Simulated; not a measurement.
# GaBPN: one candidate of a structure search, part 3 of 3

Where does this trial cell of GaBPN go when cell and atoms are let free?

DFT PBE, scalar-relativistic, plane waves, PAW. Earlier steps stand in the parts before.

**6. Relaxation on the finer mesh**

The end of the coarse run is made exact in the group found at a tolerance of 0.06 Å and reduced to its primitive cell.

input.yaml

```yaml
crystal:
  lattice:
    - [3.2450344273, 0.0, 0.0]
    - [-1.6225172136, 2.8102822502, 0.0]
    - [0.0, 0.0, 5.6496293344]
  atoms:
    - { symbol: Ga, position: [0.6666666667, 0.3333333333, 0.4403162486] }
    - { symbol: B, position: [0.0, 0.0, 0.5707456811] }
    - { symbol: P, position: [0.0, 0.0, 0.9022758713] }
    - { symbol: "N", position: [0.3333333333, 0.6666666667, 0.005461189] }
basis:
  ecutwfc: 420
kpoints:
  mp_grid: { grid: [18, 18, 8] }
hamiltonian:
  xc: pbe
scf:
  occupations: { method: gaussian, width: 0.1 }
output:
  forces: true
  stress: true
  eigenvalues: true
relax:
  adjacent_minimum: "off"
  f_tol: 0.01
  max_steps: 80
  cell: { stress_tol: 0.05 }
```

Run with:

```console
> dft run input.yaml --threads 1 --pin off --max-ram 2560MiB --backend cpu --events-out ev --progress --plain --runs-dir out
```

Output:

```text
Warning: RAYON_NUM_THREADS=1 ignored (pool sized by the plan → 1); use --threads N
Engine: dft, x86_64-unknown-linux-gnu
Pseudopotentials: kind: paw
Pseudopotential: Ga, paw, valence charge 13, recommended cutoff 420 eV (normal), Ga.paw
Pseudopotential: B, paw, valence charge 3, recommended cutoff 420 eV (normal), B.paw
Pseudopotential: P, paw, valence charge 5, recommended cutoff 420 eV (normal), P.paw
Pseudopotential: N, paw, valence charge 5, recommended cutoff 420 eV (normal), N.paw
Functional definition: PBE
  parameter kappa = 0.804
  parameter beta = 0.06672455060314922
  exchange = pbe_x(kappa = kappa, mu = beta*pi^2/3)
  correlation = pbe_c(beta = beta)
Crystal: 4 atoms, lattice volume = 51.522 Å³
Basis set: ecut = 420 eV, 1039 PW (Γ), exchange–correlation on 48×48×80 points (8 copies of the dense FFT grid, shifted against one another)
Bands: 17, of which v1, the nominal top of the filled ones, is band 13 counted from 1 (12 counted from 0)
Symmetry: 6 space group operations
Space group: P3m1 (ITA 156), of the structure as read, at distance tolerance 3.7e-5 Å
k-points: 266 of 2592 (time reversal used)
Non-local potential: Ga, projectors of the file, l = 0: 2, l = 1: 2, l = 2: 3, l = 3: 1
Non-local potential: B, projectors of the file, l = 0: 2, l = 1: 2, l = 2: 1
Non-local potential: P, projectors of the file, l = 0: 2, l = 1: 2, l = 2: 2
Non-local potential: N, projectors of the file, l = 0: 2, l = 1: 2, l = 2: 1
PAW form: soft (Blöchl's): semilocal exchange-correlation on the pseudo side does not see the compensation charge
PAW one-centre angular grid: Ga, 590 points (default); XC on 64 Gauss nodes
PAW one-centre angular grid: B, 110 points (default); XC on 64 Gauss nodes
PAW one-centre angular grid: P, 110 points (default); XC on 64 Gauss nodes
PAW one-centre angular grid: N, 110 points (default); XC on 64 Gauss nodes
Initial density: superposition of atomic densities (neutral atoms: chi_scale 0, normalization atom), corrected by the library's trained network
Initial wavefunctions: pseudopotential atomic-orbital guess
Functional: x = pbe(κ = 0.804, μ = 0.2195149727645171), c = pbe(β = 0.06672455060314922)
SCF iter   1: F=—  HF=-5075.485070 eV  |F-HF|=—  |Δ(HF+E_count)|=         —  Δρ=5.68e-3  dr2=1.31e-2  ethr=1.77e-3  ⟨swp⟩=6.2  Hψ=25663  notcnv=0
preconditioner: auto → Kerker (q_TF=auto, 2.434 Å⁻¹)  [metal: Δε(μ)=0.010 eV  Ē_g=12.694 eV  σ=0.100 eV  W_gap=0.06  n_scr=10 (ndim 8)  ℏωp=26.4 eV  f_vac=0.000  D(μ)=2.06/eV (n_scr^D=22)]
SCF iter   2: F=—  HF=-5075.483389 eV  |F-HF|=—  |Δ(HF+E_count)|=   1.68e-3  Δρ=3.07e-3  dr2=4.02e-3  ethr=5.03e-5  ⟨swp⟩=2.0  Hψ=7489  notcnv=0
SCF iter   3: F=—  HF=-5075.482730 eV  |F-HF|=—  |Δ(HF+E_count)|=   6.59e-4  Δρ=5.63e-4  dr2=2.31e-4  ethr=1.55e-5  ⟨swp⟩=2.4  Hψ=6889  notcnv=0  defer=3
SCF iter   4: F=—  HF=-5075.482732 eV  |F-HF|=—  |Δ(HF+E_count)|=   2.14e-6  Δρ=1.95e-4  dr2=3.13e-5  ethr=8.88e-7  ⟨swp⟩=2.5  Hψ=7793  notcnv=0  defer=4
SCF iter   5: F=—  HF=-5075.482746 eV  |F-HF|=—  |Δ(HF+E_count)|=   1.38e-5  Δρ=1.14e-4  dr2=4.68e-6  ethr=1.20e-7  ⟨swp⟩=2.0  Hψ=7592  notcnv=0  defer=5
SCF iter   6: F=—  HF=-5075.482740 eV  |F-HF|=—  |Δ(HF+E_count)|=   5.64e-6  Δρ=4.58e-5  dr2=9.50e-7  ethr=1.80e-8  ⟨swp⟩=2.0  Hψ=7662  notcnv=0  defer=5
SCF iter   7: F=-5075.482741 eV  HF=-5075.482741 eV  |F-HF|=1.07e-8  |Δ(HF+E_count)|=   1.80e-7  Δρ=9.22e-6  dr2=5.98e-8  ethr=3.85e-10  ⟨swp⟩=5.7  Hψ=25741  notcnv=0
SCF 1 converged in 7 iterations: F = -5075.482741 eV  dr2 = 5.98e-8
relax step   1: F+E_penalty+E_count = -5075.48274061 eV  Δ(F+E_penalty+E_count) = +0.000e0 eV  max|allowed force component| = 5.991e-2 eV/Å  Δτ_max = 0.0000 Å  P = +0.215 GPa  Ω = 51.522 Å³  (7 SCF iters, dr2 threshold 1.00e-7 eV, accepted)
Crystal: 4 atoms, lattice volume = 51.964 Å³
Initial density: handed on by an earlier stage of this run
Initial wavefunctions: those handed on with the density
iter 1 solved again at ethr=2.91e-5 eV; its pass at ethr=3.10e-3 eV (dr2=7.58e-3 eV) is discarded
SCF iter   1: F=—  HF=-5075.483449 eV  |F-HF|=—  |Δ(HF+E_count)|=         —  Δρ=2.93e-3  dr2=7.85e-3  ethr=2.91e-5  ⟨swp⟩=2.5  Hψ=26940  notcnv=0
preconditioner: auto → Kerker (q_TF=auto, 2.431 Å⁻¹)  [metal: Δε(μ)=0.006 eV  Ē_g=12.650 eV  σ=0.100 eV  W_gap=0.03  n_scr=10 (ndim 8)  ℏωp=26.3 eV  f_vac=0.000  D(μ)=2.16/eV (n_scr^D=22)]
SCF iter   2: F=—  HF=-5075.482748 eV  |F-HF|=—  |Δ(HF+E_count)|=   7.01e-4  Δρ=1.49e-3  dr2=2.41e-3  ethr=2.91e-5  ⟨swp⟩=1.0  Hψ=4532  notcnv=0
SCF iter   3: F=—  HF=-5075.482441 eV  |F-HF|=—  |Δ(HF+E_count)|=   3.07e-4  Δρ=3.64e-4  dr2=1.40e-4  ethr=9.28e-6  ⟨swp⟩=2.0  Hψ=6982  notcnv=0
SCF iter   4: F=—  HF=-5075.482414 eV  |F-HF|=—  |Δ(HF+E_count)|=   2.68e-5  Δρ=1.87e-4  dr2=2.29e-5  ethr=5.37e-7  ⟨swp⟩=2.1  Hψ=7503  notcnv=0
SCF iter   5: F=—  HF=-5075.482405 eV  |F-HF|=—  |Δ(HF+E_count)|=   9.45e-6  Δρ=6.14e-5  dr2=1.93e-6  ethr=8.79e-8  ⟨swp⟩=2.2  Hψ=8076  notcnv=0
SCF iter   6: F=-5075.482406 eV  HF=-5075.482406 eV  |F-HF|=2.38e-8  |Δ(HF+E_count)|=   5.55e-7  Δρ=1.39e-5  dr2=1.29e-7  ethr=8.63e-10  ⟨swp⟩=5.4  Hψ=23991  notcnv=0
SCF 2 converged in 6 iterations: F = -5075.482406 eV  dr2 = 1.29e-7
relax step   2: F+E_penalty+E_count = -5075.48240561 eV  Δ(F+E_penalty+E_count) = +3.350e-4 eV  max|allowed force component| = 2.044e-2 eV/Å  Δτ_max = 0.0143 Å  P = -0.129 GPa  Ω = 51.964 Å³  energy of the carried Pulay correction = -6.913e-4 eV  (6 SCF iters, dr2 threshold 2.24e-7 eV, accepted)
Crystal: 4 atoms, lattice volume = 51.841 Å³
iter 1 solved again at ethr=3.43e-6 eV; its pass at ethr=3.10e-3 eV (dr2=8.92e-4 eV) is discarded
SCF iter   1: F=—  HF=-5075.482830 eV  |F-HF|=—  |Δ(HF+E_count)|=         —  Δρ=8.99e-4  dr2=9.03e-4  ethr=3.43e-6  ⟨swp⟩=2.2  Hψ=25272  notcnv=0
preconditioner: auto → Kerker (q_TF=auto, 2.432 Å⁻¹)  [metal: Δε(μ)=0.011 eV  Ē_g=12.681 eV  σ=0.100 eV  W_gap=0.06  n_scr=10 (ndim 8)  ℏωp=26.3 eV  f_vac=0.000  D(μ)=2.08/eV (n_scr^D=22)]
SCF iter   2: F=—  HF=-5075.482754 eV  |F-HF|=—  |Δ(HF+E_count)|=   7.59e-5  Δρ=4.43e-4  dr2=2.56e-4  ethr=3.43e-6  ⟨swp⟩=1.0  Hψ=4523  notcnv=0
SCF iter   3: F=—  HF=-5075.482723 eV  |F-HF|=—  |Δ(HF+E_count)|=   3.15e-5  Δρ=1.06e-4  dr2=1.29e-5  ethr=9.86e-7  ⟨swp⟩=1.3  Hψ=4625  notcnv=0
SCF iter   4: F=—  HF=-5075.482730 eV  |F-HF|=—  |Δ(HF+E_count)|=   7.10e-6  Δρ=6.48e-5  dr2=2.04e-6  ethr=4.97e-8  ⟨swp⟩=2.0  Hψ=7555  notcnv=0
iter 5 did not close the SCF: its close was put off for the readings that it lacked (scf_convergence_deferred on its scf_iter line)
SCF iter   5: F=-5075.482728 eV  HF=-5075.482728 eV  |F-HF|=2.46e-8  |Δ(HF+E_count)|=   1.32e-6  Δρ=2.03e-5  dr2=1.78e-7  ethr=7.85e-9  ⟨swp⟩=2.3  Hψ=8155  notcnv=0
SCF iter   6: F=-5075.482728 eV  HF=-5075.482728 eV  |F-HF|=1.14e-8  |Δ(HF+E_count)|=   5.20e-8  Δρ=5.43e-6  dr2=1.61e-8  ethr=6.84e-10  ⟨swp⟩=4.4  Hψ=23276  notcnv=0
SCF 3 converged in 6 iterations: F = -5075.482728 eV  dr2 = 1.61e-8
relax step   3: F+E_penalty+E_count = -5075.48272843 eV  Δ(F+E_penalty+E_count) = -3.228e-4 eV  max|allowed force component| = 1.790e-2 eV/Å  Δτ_max = 0.0037 Å  P = -0.030 GPa  Ω = 51.841 Å³  energy of the carried Pulay correction = -4.992e-4 eV  (6 SCF iters, dr2 threshold 1.83e-7 eV, accepted)
Crystal: 4 atoms, lattice volume = 51.872 Å³
iter 1 solved again at ethr=1.40e-7 eV; its pass at ethr=3.10e-3 eV (dr2=3.63e-5 eV) is discarded
SCF iter   1: F=—  HF=-5075.482681 eV  |F-HF|=—  |Δ(HF+E_count)|=         —  Δρ=2.52e-4  dr2=3.71e-5  ethr=1.40e-7  ⟨swp⟩=2.8  Hψ=27589  notcnv=0
preconditioner: auto → Kerker (q_TF=auto, 2.432 Å⁻¹)  [metal: Δε(μ)=0.008 eV  Ē_g=12.672 eV  σ=0.100 eV  W_gap=0.05  n_scr=10 (ndim 8)  ℏωp=26.3 eV  f_vac=0.000  D(μ)=2.10/eV (n_scr^D=22)]
SCF iter   2: F=—  HF=-5075.482686 eV  |F-HF|=—  |Δ(HF+E_count)|=   4.29e-6  Δρ=1.30e-4  dr2=9.64e-6  ethr=1.40e-7  ⟨swp⟩=1.0  Hψ=4522  notcnv=0
SCF iter   3: F=—  HF=-5075.482681 eV  |F-HF|=—  |Δ(HF+E_count)|=   4.16e-6  Δρ=1.99e-5  dr2=1.65e-7  ethr=3.71e-8  ⟨swp⟩=3.0  Hψ=7950  notcnv=0
SCF iter   4: F=—  HF=-5075.482681 eV  |F-HF|=—  |Δ(HF+E_count)|=   7.48e-8  Δρ=9.51e-6  dr2=4.51e-8  ethr=6.34e-10  ⟨swp⟩=2.0  Hψ=7631  notcnv=0
iter 5 did not close the SCF: its close was put off for the readings that it lacked (scf_convergence_deferred on its scf_iter line)
SCF iter   5: F=-5075.482681 eV  HF=-5075.482681 eV  |F-HF|=2.78e-9  |Δ(HF+E_count)|=   1.90e-8  Δρ=3.45e-6  dr2=5.95e-9  ethr=1.74e-10  ⟨swp⟩=2.4  Hψ=7409  notcnv=0
SCF iter   6: F=-5075.482681 eV  HF=-5075.482681 eV  |F-HF|=4.82e-11  |Δ(HF+E_count)|=  4.98e-10  Δρ=8.23e-7  dr2=5.30e-10  ethr=2.29e-11  ⟨swp⟩=4.0  Hψ=21458  notcnv=0
SCF 4 converged in 6 iterations: F = -5075.482681 eV  dr2 = 5.30e-10
relax step   4: F+E_penalty+E_count = -5075.48268140 eV  Δ(F+E_penalty+E_count) = +4.704e-5 eV  max|allowed force component| = 2.287e-2 eV/Å  Δτ_max = 0.0020 Å  P = -0.052 GPa  Ω = 51.872 Å³  energy of the carried Pulay correction = -5.478e-4 eV  (6 SCF iters, dr2 threshold 2.00e-8 eV, accepted)
Crystal: 4 atoms, lattice volume = 51.855 Å³
iter 1 solved again at ethr=4.45e-7 eV; its pass at ethr=3.10e-3 eV (dr2=1.16e-4 eV) is discarded
SCF iter   1: F=—  HF=-5075.482749 eV  |F-HF|=—  |Δ(HF+E_count)|=         —  Δρ=2.91e-4  dr2=1.22e-4  ethr=4.45e-7  ⟨swp⟩=2.2  Hψ=26731  notcnv=0
preconditioner: auto → Kerker (q_TF=auto, 2.432 Å⁻¹)  [metal: Δε(μ)=0.009 eV  Ē_g=12.675 eV  σ=0.100 eV  W_gap=0.05  n_scr=10 (ndim 8)  ℏωp=26.3 eV  f_vac=0.000  D(μ)=2.09/eV (n_scr^D=22)]
SCF iter   2: F=—  HF=-5075.482736 eV  |F-HF|=—  |Δ(HF+E_count)|=   1.30e-5  Δρ=1.35e-4  dr2=2.78e-5  ethr=4.45e-7  ⟨swp⟩=1.0  Hψ=4522  notcnv=0
SCF iter   3: F=—  HF=-5075.482743 eV  |F-HF|=—  |Δ(HF+E_count)|=   6.44e-6  Δρ=2.57e-5  dr2=5.57e-7  ethr=1.07e-7  ⟨swp⟩=1.8  Hψ=4894  notcnv=0
iter 4 did not close the SCF: its close was put off for the readings that it lacked (scf_convergence_deferred on its scf_iter line)
SCF iter   4: F=-5075.482743 eV  HF=-5075.482743 eV  |F-HF|=4.50e-8  |Δ(HF+E_count)|=   9.46e-8  Δρ=7.63e-6  dr2=3.65e-8  ethr=2.14e-9  ⟨swp⟩=3.0  Hψ=9042  notcnv=0
iter 5 did not close the SCF: its close was put off for the readings that it lacked (scf_convergence_deferred on its scf_iter line)
SCF iter   5: F=-5075.482743 eV  HF=-5075.482743 eV  |F-HF|=1.54e-8  |Δ(HF+E_count)|=   8.51e-9  Δρ=4.83e-6  dr2=1.16e-8  ethr=1.40e-10  ⟨swp⟩=2.0  Hψ=7525  notcnv=0
SCF iter   6: F=-5075.482743 eV  HF=-5075.482743 eV  |F-HF|=1.74e-9  |Δ(HF+E_count)|=   4.64e-9  Δρ=1.98e-6  dr2=3.26e-9  ethr=4.47e-11  ⟨swp⟩=3.8  Hψ=20093  notcnv=0
SCF 5 converged in 6 iterations: F = -5075.482743 eV  dr2 = 3.26e-9
relax step   5: F+E_penalty+E_count = -5075.48274282 eV  Δ(F+E_penalty+E_count) = -6.142e-5 eV  max|allowed force component| = 4.914e-3 eV/Å  Δτ_max = 0.0008 Å  P = -0.012 GPa  Ω = 51.855 Å³  energy of the carried Pulay correction = -5.206e-4 eV  (6 SCF iters, dr2 threshold 1.04e-7 eV, accepted)
Initial wavefunctions: pseudopotential atomic-orbital guess (no wavefunctions were taken with the density)
iter 1 solved again at ethr=3.02e-7 eV; its pass at ethr=3.10e-3 eV (dr2=7.86e-5 eV) is discarded
SCF iter   1: F=—  HF=-5075.483295 eV  |F-HF|=—  |Δ(HF+E_count)|=         —  Δρ=8.78e-5  dr2=1.47e-7  ethr=3.02e-7  ⟨swp⟩=3.7  Hψ=39088  notcnv=0
preconditioner: auto → Kerker (q_TF=auto, 2.432 Å⁻¹)  [metal: Δε(μ)=0.007 eV  Ē_g=12.674 eV  σ=0.100 eV  W_gap=0.04  n_scr=10 (ndim 8)  ℏωp=26.3 eV  f_vac=0.000  D(μ)=2.10/eV (n_scr^D=22)]
SCF iter   2: F=—  HF=-5075.483331 eV  |F-HF|=—  |Δ(HF+E_count)|=   3.68e-5  Δρ=4.48e-5  dr2=4.25e-8  ethr=5.64e-10  ⟨swp⟩=2.6  Hψ=8286  notcnv=0
SCF iter   3: F=—  HF=-5075.483340 eV  |F-HF|=—  |Δ(HF+E_count)|=   8.50e-6  Δρ=7.13e-6  dr2=2.59e-9  ethr=1.64e-10  ⟨swp⟩=2.0  Hψ=8034  notcnv=0
SCF iter   4: F=—  HF=-5075.483340 eV  |F-HF|=—  |Δ(HF+E_count)|=   1.94e-7  Δρ=1.21e-6  dr2=1.12e-9  ethr=9.97e-12  ⟨swp⟩=2.0  Hψ=7818  notcnv=0
SCF iter   5: F=—  HF=-5075.483340 eV  |F-HF|=—  |Δ(HF+E_count)|=  5.01e-10  Δρ=3.47e-7  dr2=1.01e-10  ethr=4.30e-12  ⟨swp⟩=2.5  Hψ=7959  notcnv=0
SCF iter   6: F=-5075.483340 eV  HF=-5075.483340 eV  |F-HF|=1.36e-11  |Δ(HF+E_count)|=  1.82e-11  Δρ=1.33e-7  dr2=2.99e-11  ethr=1.00e-12  ⟨swp⟩=6.3  Hψ=20399  notcnv=0
SCF 6 converged in 6 iterations: F = -5075.483340 eV  dr2 = 2.99e-11
relax step   6: F+E_penalty+E_count = -5075.48334011 eV  Δ(F+E_penalty+E_count) = -5.973e-4 eV  max|allowed force component| = 4.887e-3 eV/Å  Δτ_max = 0.0000 Å  P = +0.005 GPa  Ω = 51.855 Å³  stress off target by 4.79e-2 GPa  SCF on the basis re-selected at this cell (its energy is not comparable with the rows above)  (6 SCF iters)
basis re-selected at this cell: Δ(F+E_penalty+E_count) = -5.973e-4 eV, ΔP = +0.017 GPa vs the last step (what re-selecting the basis moved, of the pressure what is left beyond the Pulay correction that the steps carried, after the strain that the cell walked since its last selection, with what the two solves' SCF thresholds leave and, on support functions, any second-order correction that the steps lacked; it is no measure of the basis error at this ecutwfc). This SCF's stress stands 4.79e-2 GPa from its target on what of the cell is left free (relax.cell.stress_tol is 5.00e-2 GPa) and its largest allowed force component is 4.89e-3 eV/Å (relax.f_tol is 1.00e-2 eV/Å): within both
SCF converged after 6 iterations
Free energy (F): -5075.483340 eV
Harris-Foulkes:  -5075.483340 eV  (|F-HF|=1.36e-11)
Internal energy: -5075.472864 eV  (E = F + TS)
E sigma→0 (E₀):  -5075.478102 eV
Entropy (-TS):   -0.010476 eV (-2.619 meV/atom)
Fermi energy:    8.732685 eV
--- Per-component energies (eV) ---
  E_band       = -27.138507
  E_kinetic    = 360.457413
  E_local      = -2330.846763  (includes V_loc(G=0)·N_el)
  E_nonlocal   = 513.420802
  E_hartree    = 1047.762271
  E_xc         = -222.164096
  E_vxc        = -232.342770  (∫ρ·V_xc dr)
  E_paw        = -2759.385521  (= ΣΔE_a)
  E_vpaw       = -433.351660  (= ΣTr[D̂ρ^β])
  E_aug_tail   = -0.000029  (compensation charges beyond the density's cutoff)
  E_ewald      = -1684.716942
  E_smearing   = -0.010476  (= −TS)
  E_closure    = 0.000000  (closes the sum)
  Σ components = -5075.483340   (vs F -5075.483340, Δ=0.00e0)
--- Forces (eV/Å), atoms counted from 1 ---
  atom   1  Ga     0.00000000     0.00000000     0.00049367
  atom   2  B      0.00000000     0.00000000     0.00299969
  atom   3  P     -0.00000000     0.00000000    -0.00488496
  atom   4  N      0.00000000     0.00000000     0.00139845
  max |Σ_I F_I| component: 6.85e-6 eV/Å
--- Stress (GPa, compression-positive) ---
       -0.016982      -0.000000      -0.000000
       -0.000000      -0.016982       0.000000
       -0.000000       0.000000       0.047857
  P = ⅓ Tr σ = 0.0046 GPa (0.046 kbar)
--- Band table (eV; the first three rows and the last of 266) ---
  k-point 0: bands = ["-9.2240", "-5.9537", "-5.8558", "-5.8558", "-5.7288", "-5.7288", "-2.4092", "0.3839", "4.1502", "4.1502", "5.8759", "7.7139", "9.7625", "9.7625", "11.9652", "12.6541", "12.6541"]
  k-point 1: bands = ["-9.2193", "-5.9539", "-5.8558", "-5.8558", "-5.7288", "-5.7288", "-2.5101", "0.5796", "4.1505", "4.1505", "5.7952", "7.6379", "9.7782", "9.7782", "11.8943", "12.6070", "12.6070"]
  k-point 2: bands = ["-9.2078", "-5.9543", "-5.8558", "-5.8558", "-5.7289", "-5.7289", "-2.7197", "1.0466", "4.1507", "4.1507", "5.5519", "7.4739", "9.8169", "9.8169", "11.7470", "12.4948", "12.4948"]
  k-point 265: bands = ["-6.7667", "-5.9559", "-5.8386", "-5.8027", "-5.7329", "-5.6775", "-3.3567", "0.6789", "1.7735", "3.1184", "3.9794", "5.9856", "7.1151", "10.6816", "12.0681", "12.1460", "13.1606"]
--- Relaxed structure (5 steps of the walk, 5 accepted, 1 SCFs on fresh bases) ---
  F+E_penalty+E_count = -5075.48334011 eV   max|allowed force component| = 4.887e-3 eV/Å   (the final SCF, on the basis selected at the relaxed cell)
  cell:  # Å, volume = 51.8547 Å³
    - [3.2479900222624836, -2.8893774852906987e-11, 1.9010657041154475e-18]
    - [-1.6239950111062191, 2.8128418705321425, -1.0042407127570125e-18]
    - [3.3097696832510118e-18, -1.0797118522735126e-19, 5.675811602915006]
  atoms:
    - { symbol: Ga, position: [0.6666666666666669, 0.3333333333333333, 0.4427990902506217] }
    - { symbol: B, position: [1.226139635536305e-19, 1.2595311002394093e-30, 0.5713800312619947] }
    - { symbol: P, position: [-2.617915055665064e-19, -2.6891157960371353e-30, 0.900921478381348] }
    - { symbol: N, position: [0.3333333333333333, 0.6666666666666666, 0.0036983901060360035] }
```

Run time: 5.3 min. Hardware: 1 thread of Intel Xeon at 2.50GHz (Skylake/Cascade Lake), shared host; peak memory 0.59 GiB.

Step by step:

| step | energy from step 1 (eV/cell) | largest force component (eV/Å) | pressure (GPa) | volume (Å³) |
| --- | --- | --- | --- | --- |
| 1 | 0.0000 | 0.0599 | 0.21 | 51.52 |
| 2 | 0.0003 | 0.0204 | -0.13 | 51.96 |
| 3 | 0.0000 | 0.0179 | -0.03 | 51.84 |
| 4 | 0.0001 | 0.0229 | -0.05 | 51.87 |
| 5 | 0.0000 | 0.0049 | -0.01 | 51.85 |
| 6 | -0.0006 | 0.0049 | 0.00 | 51.85 |

Step 1 is the start. Step 6 repeats the geometry before it on a plane-wave basis chosen anew for that cell, so its energy need not be comparable with the rows above.

|  | before | after | change |
| --- | --- | --- | --- |
| a (Å) | 3.245 | 3.248 | +0.1 % |
| b (Å) | 3.245 | 3.248 | +0.1 % |
| c (Å) | 5.650 | 5.676 | +0.5 % |
| volume (Å³/atom) | 12.88 | 12.96 | +0.6 % |
| shortest distance (Å) | 1.873 | 1.870 | -0.1 % |
| space group (0.01 Å) | P3m1 | P3m1 | same |

The run keeps the 6 symmetry operations of the start, so it could not have lowered the symmetry.

**7. What came out**

The summary covers parts 1 to 3. Changes of volume or cell count from the first structure of part 1.

| quantity | value |
| --- | --- |
| symmetry at the end (tolerance 0.05 Å) | space group P3m1 (No. 156) |
| conventional cell | a = 3.248 Å, b = 3.248 Å, c = 5.676 Å, α = 90.00°, β = 90.00°, γ = 120.00° |
| volume | 12.96 Å³/atom |
| energy over the elements (uncorrected; H, N, O, F and Cl as molecules), black P | +0.79 eV/atom |
| gap on the mesh | none (metal) |

The space group P3m1 (No. 156) is kept, and the volume per atom shrinks by 10.9 % from the first guess. With a positive formation energy it can't be a ground state. No finished test with a distortion of lower symmetry is shown, so the end may be a saddle point. A spin-polarised run here lost its starting moments, which speaks against magnetism, though one start doesn't rule it out. Other magnetic orders were not searched.
